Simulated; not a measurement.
# Si: a line through an energy map

One line of a two-coordinate grid on Si (I4/mmm, No. 139; 12 atoms in the cell): opening across the cut is varied, at slide along 0 a1 + a2 (5.075 Å) = 0.333.

Computed with an electronic-structure code (DFT PBEsol, scalar-relativistic, plane waves, PAW, unless a step's input says otherwise).

3 further runs of the same task are left out: 1 that didn't finish, 2 set aside as unsound or not needed. Runs told in other sessions of the task aren't counted.

## Step 1: The structure to begin with

The structure is tetragonal, space group I4/mmm (No. 139). Conventional cell: a = 6.644 Å, b = 6.644 Å, c = 3.837 Å, α = 90.00°, β = 90.00°, γ = 90.00°. Si (site symmetry m2m) is surrounded by 4 Si at 2.34 to 2.38 Å.

Coordinates:

```
CELL_PARAMETERS angstrom
-3.32219 3.32219 1.91868
3.32219 -3.32219 1.91868
3.32219 3.32219 -1.91868
ATOMIC_POSITIONS crystal
Si 0.17873 0.17873 0.35746
Si 0.82127 0.82127 0.64254
Si 0.17873 0.82127 0.00000
Si 0.82127 0.17873 0.00000
```

It goes back to an entry of the Materials Project, which need not be the stable form.

It is the result of an earlier relaxation at this level (volume 21.18 Å³/atom; gap on the mesh: 0.24 eV).

## Step 2: The scan

Rigid slide and opening across a plane, one cut a cell; the plane is (−1 1 0) of the conventional cell.

- slide along 0 a1 + a2 (5.075 Å): 6 values from 0.000 to 0.833, periodic
- opening across the cut: 5 values from −0.25 to 2.20 Å

Nothing else is relaxed (rigid halves). Energies count from the perfect crystal. Points are written as (first, second).

## Step 3: The run at (0.333, −0.25 Å)

File input.yaml:

```yaml
crystal:
  lattice:
    - [0.0, 0.0, -3.8373624245]
    - [-3.3221878745, -3.3221878745, -1.9186812122]
    - [-10.8971828863, 8.6823909699, -2.5582416163]
  atoms:
    - { symbol: Si, position: [0.8399161181, 0.4365295968, 0.6180286253] }
    - { symbol: Si, position: [0.5095923275, 0.5496470698, 0.2786762064] }
    - { symbol: Si, position: [0.1702399086, 0.3234121239, 0.9573810442] }
    - { symbol: Si, position: [0.4824552567, 0.1514513196, 0.6180286253] }
    - { symbol: Si, position: [0.1521314661, 0.2645687926, 0.2786762064] }
    - { symbol: Si, position: [0.8127790472, 0.0383338467, 0.9573810442] }
    - { symbol: Si, position: [0.2702092928, -0.1333271381, 0.3999814144] }
    - { symbol: Si, position: [0.9398855023, -0.0202096652, 0.0606289955] }
    - { symbol: Si, position: [0.6005330834, -0.2464446111, 0.7393338333] }
    - { symbol: Si, position: [0.0521620819, -0.2786919454, 0.8360758362] }
    - { symbol: Si, position: [0.7218382913, -0.1655744724, 0.4967234173] }
    - { symbol: Si, position: [0.3915145008, -0.0524569995, 0.1573709984] }
basis:
  ecutwfc: 420
kpoints:
  mp_grid: { grid: [9, 7, 3] }
hamiltonian:
  xc: pbesol
  pseudopotentials: { kind: paw, paw: { folder: soft_1 } }
scf:
  occupations: { method: gaussian, width: 0.03 }
output:
  forces: true
  stress: true
  eigenvalues: true
```

The run is started by

```bash
$ dft run input.yaml --threads 2 --pin off --max-ram 4096MiB --backend cpu --events-out ev --progress --plain --runs-dir out
```

Standard output (excerpt; [...] marks lines left out):

```text
Warning: <dir> the record states the generating functional pbe (its physics header spells it `PBE`), which answers neither for hamiltonian.xc's functional nor for the pbesol family's — results may be inconsistent (PPs are generated against a specific XC)
Warning: RAYON_NUM_THREADS=2 ignored (pool sized by the plan → 2); use --threads N
[...]
Pseudopotentials: kind: paw
Pseudopotential: Si, paw, valence charge 4, recommended cutoff 420 eV (normal), <dir>
Functional definition: PBEsol
[...]
Crystal: 12 atoms, lattice volume = 249.609 Å³
Basis set: ecut = 420 eV, 4907 PW (Γ), exchange–correlation on 54×72×192 points (8 copies of the dense FFT grid, shifted against one another)
Bands: 36, of which v1, the nominal top of the filled ones, is band 24 counted from 1 (23 counted from 0)
Symmetry: 1 space group operations
Space group: P1 (ITA 1), of the structure as read, at distance tolerance 6.3e-5 Å
k-points: 95 of 189 (time reversal used)
[...]
SCF iter   1: F=—  HF=-7449.643723 eV  |F-HF|=—  |Δ(HF+E_count)|=         —  Δρ=5.36e-2  dr2=9.54e0  ethr=3.10e-3  ⟨swp⟩=9.5  Hψ=23877  notcnv=0  defer=50
[...]
SCF iter  10: F=-7446.797691 eV  HF=-7446.797691 eV  |F-HF|=6.06e-9  |Δ(HF+E_count)|=   7.03e-8  Δρ=1.50e-6  dr2=2.25e-8  ethr=2.08e-10  ⟨swp⟩=16.4  Hψ=23394  notcnv=0
[...]
SCF converged after 10 iterations
Free energy (F): -7446.797691 eV
[...]
E sigma→0 (E₀):  -7446.796905 eV
Entropy (-TS):   -0.001572 eV (-0.131 meV/atom)
Fermi energy:    5.960633 eV
[...]
--- Forces (eV/Å), atoms counted from 1 ---
  atom   1  Si    -0.02686366    -0.00968166    -0.01369449
  atom   2  Si    -0.06035312     0.08105160    -0.03048627
  atom   3  Si    -0.38464854    -0.70650025    -0.03907187
  atom   4  Si     0.00287554    -0.01818228     0.04486136
  atom   5  Si     0.04562222     0.07867021     0.17476119
  atom   6  Si    21.54975308   -24.03072348    13.65941690
  atom   7  Si    -0.00766375     0.03797477    -0.03913182
  atom   8  Si   -20.43055229    23.97369326   -13.99765541
[...]
--- Stress (GPa, compression-positive) ---
       13.043634     -14.705066       8.008192
      -14.705066      17.754394     -10.187235
        8.008193     -10.187235       5.214375
  P = ⅓ Tr σ = 12.0041 GPa (120.041 kbar)
--- Band table (eV; the first three rows and the last of 95) ---
[...]
```

Wall time 78 s (2 threads of Arm Neoverse N1, shared host); peak memory 0.85 GiB.

Energy on the map's scale: 8720 mJ/m².

## Step 4: The run at (0.333, 0.00 Å)

File input.yaml:

```yaml
crystal:
  lattice:
    - [0.0, 0.0, -3.8373624245]
    - [-3.3221878745, -3.3221878745, -1.9186812122]
    - [-11.0739595816, 8.8591676652, -2.5582416163]
  atoms:
    - { symbol: Si, position: [0.8453970974, 0.440183583, 0.6070666667] }
    - { symbol: Si, position: [0.512063764, 0.5512946942, 0.2737333333] }
    - { symbol: Si, position: [0.1787304307, 0.3290724719, 0.9404] }
    - { symbol: Si, position: [0.487936236, 0.1551053058, 0.6070666667] }
    - { symbol: Si, position: [0.1546029026, 0.266216417, 0.2737333333] }
    - { symbol: Si, position: [0.8212695693, 0.0439941947, 0.9404] }
    - { symbol: Si, position: [0.2737565231, -0.1309623179, 0.3928869538] }
    - { symbol: Si, position: [0.9404231898, -0.0198512068, 0.0595536205] }
    - { symbol: Si, position: [0.6070898564, -0.242073429, 0.7262202871] }
    - { symbol: Si, position: [0.0595768102, -0.2737487932, 0.8212463795] }
    - { symbol: Si, position: [0.7262434769, -0.1626376821, 0.4879130462] }
    - { symbol: Si, position: [0.3929101436, -0.051526571, 0.1545797129] }
basis:
  ecutwfc: 420
kpoints:
  mp_grid: { grid: [9, 7, 3] }
hamiltonian:
  xc: pbesol
  pseudopotentials: { kind: paw, paw: { folder: soft_1 } }
scf:
  occupations: { method: gaussian, width: 0.03 }
output:
  forces: true
  stress: true
  eigenvalues: true
```

The run is started by

```bash
$ dft run input.yaml --threads 2 --pin off --max-ram 4096MiB --backend cpu --events-out ev --progress --plain --runs-dir out
```

Standard output (excerpt; [...] marks lines left out):

```text
Warning: <dir> the record states the generating functional pbe (its physics header spells it `PBE`), which answers neither for hamiltonian.xc's functional nor for the pbesol family's — results may be inconsistent (PPs are generated against a specific XC)
Warning: RAYON_NUM_THREADS=2 ignored (pool sized by the plan → 2); use --threads N
[...]
[... 3 set-up lines as earlier in the session ...]
[...]
Crystal: 12 atoms, lattice volume = 254.116 Å³
Basis set: ecut = 420 eV, 5003 PW (Γ), exchange–correlation on 54×72×200 points (8 copies of the dense FFT grid, shifted against one another)
Bands: 36, of which v1, the nominal top of the filled ones, is band 24 counted from 1 (23 counted from 0)
[... 2 set-up lines as earlier in the session ...]
k-points: 95 of 189 (time reversal used)
[...]
SCF iter   1: F=—  HF=-7454.305501 eV  |F-HF|=—  |Δ(HF+E_count)|=         —  Δρ=4.78e-2  dr2=6.56e0  ethr=3.10e-3  ⟨swp⟩=9.9  Hψ=23315  notcnv=0  defer=40
[...]
SCF iter  10: F=-7452.240904 eV  HF=-7452.240904 eV  |F-HF|=8.67e-10  |Δ(HF+E_count)|=   3.68e-8  Δρ=1.35e-6  dr2=1.48e-8  ethr=2.08e-10  ⟨swp⟩=15.9  Hψ=22484  notcnv=0
[...]
SCF converged after 10 iterations
Free energy (F): -7452.240904 eV
[...]
E sigma→0 (E₀):  -7452.240359 eV
Entropy (-TS):   -0.001090 eV (-0.091 meV/atom)
Fermi energy:    5.852328 eV
[...]
--- Forces (eV/Å), atoms counted from 1 ---
  atom   1  Si    -0.02134341    -0.01248654    -0.01894323
  atom   2  Si    -0.04023693     0.07466170    -0.03989400
  atom   3  Si    -0.35216726    -0.28887216     0.12829347
  atom   4  Si     0.00593810    -0.00682136     0.03608016
  atom   5  Si     0.01983794     0.05250450     0.19086350
  atom   6  Si     9.48039741   -10.05654165     4.66673321
  atom   7  Si    -0.01053273     0.04376677    -0.02817439
  atom   8  Si    -8.66761359     9.72960523    -4.97245049
[...]
--- Stress (GPa, compression-positive) ---
        6.185744      -6.900320       3.097703
       -6.900320       8.022360      -4.245437
        3.097703      -4.245436       1.104016
  P = ⅓ Tr σ = 5.1040 GPa (51.040 kbar)
--- Band table (eV; the first three rows and the last of 95) ---
[...]
```

It took 78 s on 2 threads of Arm Neoverse N1, shared host; peak memory 0.87 GiB.

On the map this point reads 3883 mJ/m².

## Step 5: Point (0.333, 0.40 Å)

File input.yaml:

```yaml
crystal:
  lattice:
    - [0.0, 0.0, -3.8373624245]
    - [-3.3221878745, -3.3221878745, -1.9186812122]
    - [-11.3568022941, 9.1420103777, -2.5582416163]
  atoms:
    - { symbol: Si, position: [0.8537734061, 0.4457677888, 0.5903140493] }
    - { symbol: Si, position: [0.5158407378, 0.5538126767, 0.2661793857] }
    - { symbol: Si, position: [0.1917060743, 0.337722901, 0.9144487129] }
    - { symbol: Si, position: [0.4963125447, 0.1606895116, 0.5903140493] }
    - { symbol: Si, position: [0.1583798764, 0.2687343995, 0.2661793857] }
    - { symbol: Si, position: [0.8342452129, 0.0526446238, 0.9144487129] }
    - { symbol: Si, position: [0.2791775791, -0.1273482806, 0.3820448418] }
    - { symbol: Si, position: [0.9412449109, -0.0193033927, 0.0579101782] }
    - { symbol: Si, position: [0.6171102473, -0.2353931684, 0.7061795053] }
    - { symbol: Si, position: [0.0709083716, -0.2661944189, 0.7985832568] }
    - { symbol: Si, position: [0.7329757034, -0.1581495311, 0.4744485932] }
    - { symbol: Si, position: [0.3950430352, -0.0501046432, 0.1503139297] }
basis:
  ecutwfc: 420
kpoints:
  mp_grid: { grid: [9, 7, 3] }
hamiltonian:
  xc: pbesol
  pseudopotentials: { kind: paw, paw: { folder: soft_1 } }
scf:
  occupations: { method: gaussian, width: 0.03 }
output:
  forces: true
  stress: true
  eigenvalues: true
  write_density: true
  write_potential: true
  elf: true
  volumetric_format: npy
```

The run is started by

```bash
$ dft run input.yaml --threads 2 --pin off --max-ram 4096MiB --backend cpu --events-out ev --progress --plain --runs-dir out
```

Standard output (excerpt; [...] marks lines left out):

```text
Warning: <dir> the record states the generating functional pbe (its physics header spells it `PBE`), which answers neither for hamiltonian.xc's functional nor for the pbesol family's — results may be inconsistent (PPs are generated against a specific XC)
Warning: RAYON_NUM_THREADS=2 ignored (pool sized by the plan → 2); use --threads N
[...]
[... 3 set-up lines as earlier in the session ...]
[...]
Crystal: 12 atoms, lattice volume = 261.328 Å³
Basis set: ecut = 420 eV, 5153 PW (Γ), exchange–correlation on 54×72×200 points (8 copies of the dense FFT grid, shifted against one another)
Bands: 36, of which v1, the nominal top of the filled ones, is band 24 counted from 1 (23 counted from 0)
[... 1 set-up line as earlier in the session ...]
Space group: P1 (ITA 1), of the structure as read, at distance tolerance 6.4e-5 Å
k-points: 95 of 189 (time reversal used)
[...]
SCF iter   1: F=—  HF=-7456.212390 eV  |F-HF|=—  |Δ(HF+E_count)|=         —  Δρ=4.38e-2  dr2=5.19e0  ethr=3.10e-3  ⟨swp⟩=8.6  Hψ=20807  notcnv=0  defer=23
[...]
SCF iter  10: F=-7454.658775 eV  HF=-7454.658775 eV  |F-HF|=1.45e-8  |Δ(HF+E_count)|=   1.79e-8  Δρ=1.24e-6  dr2=2.74e-8  ethr=2.08e-10  ⟨swp⟩=20.7  Hψ=30424  notcnv=0
[...]
SCF converged after 10 iterations
Free energy (F): -7454.658775 eV
[...]
E sigma→0 (E₀):  -7454.658423 eV
Entropy (-TS):   -0.000705 eV (-0.059 meV/atom)
Fermi energy:    5.585459 eV
[...]
--- Forces (eV/Å), atoms counted from 1 ---
  atom   1  Si    -0.00757791    -0.01154519    -0.00848862
  atom   2  Si    -0.01897352     0.07348573    -0.02986239
  atom   3  Si    -0.27183777     0.11520151     0.30432504
  atom   4  Si     0.00355773    -0.00313090     0.01472371
  atom   5  Si    -0.01568450     0.02124425     0.15535596
  atom   6  Si     1.47096434    -1.47683065     0.16465481
  atom   7  Si    -0.01303733     0.03780694    -0.01674294
  atom   8  Si    -1.05692884     0.94902177    -0.49822371
[...]
--- Stress (GPa, compression-positive) ---
        0.385424      -0.504693       0.146189
       -0.504693       0.241891      -0.569907
        0.146189      -0.569907      -0.753645
  P = ⅓ Tr σ = -0.0421 GPa (-0.421 kbar)
--- Band table (eV; the first three rows and the last of 95) ---
[...]
```

Run time: 1.7 min. Hardware: 2 threads of Arm Neoverse N1, shared host; peak memory 0.88 GiB.

Density in a lattice plane of the grid's cell (edges 5.07 and 14.80 Å, at 0.158 of the third edge), which holds Si.

Ten even steps from ' ' (0.02 e/Å³) to '@' (0.54 e/Å³):
```
--++**++==....::
==****--%%--::--
::::--**@@%%**==
..    ..==++==**
..      ..++##++
..        ..::::
  ::--::..      
  --@@%%--      
  ..++**--      
      ..........
--        ::++**
++::      ::****
%%##--....::==++
++%%++**==::::::
--##--++++::::..
++##**--......--
**++::      ..++
@@==..      ::%%
**--..      --**
==----::..  ..==
```
Columns run along the first of these edges and rows up along the second, over one cell in 8 and 20 even steps from the bottom left corner. Atoms in the plane (fractional): Si at (0.34, 0.91), Si at (0.27, 0.27).

ELF in the same plane.

Ten even steps from '0' (0.02) to '9' (0.94):
```
45568225
68648634
56679867
30148446
30003578
21000234
14751000
06995000
03885100
00122222
41000487
45100476
89732464
68467443
46448531
69953134
77620037
97200179
76210277
54686167
```
Columns run along the first of these edges and rows up along the second, over one cell in 8 and 20 even steps from the bottom left corner. Atoms in the plane (fractional): Si at (0.34, 0.91), Si at (0.27, 0.27).

Both are smooth fields of the valence electrons: close to the nuclei they are not physical.

The highest ELF values outside the cores: 0.95 on the Si–Si line, 1.1 Å from Si; 0.88 beside Si, off the lines to its neighbours, 1.0 Å from Si.

Energy on the map's scale: 1734 mJ/m².

(Continued in part 2 of 2.)
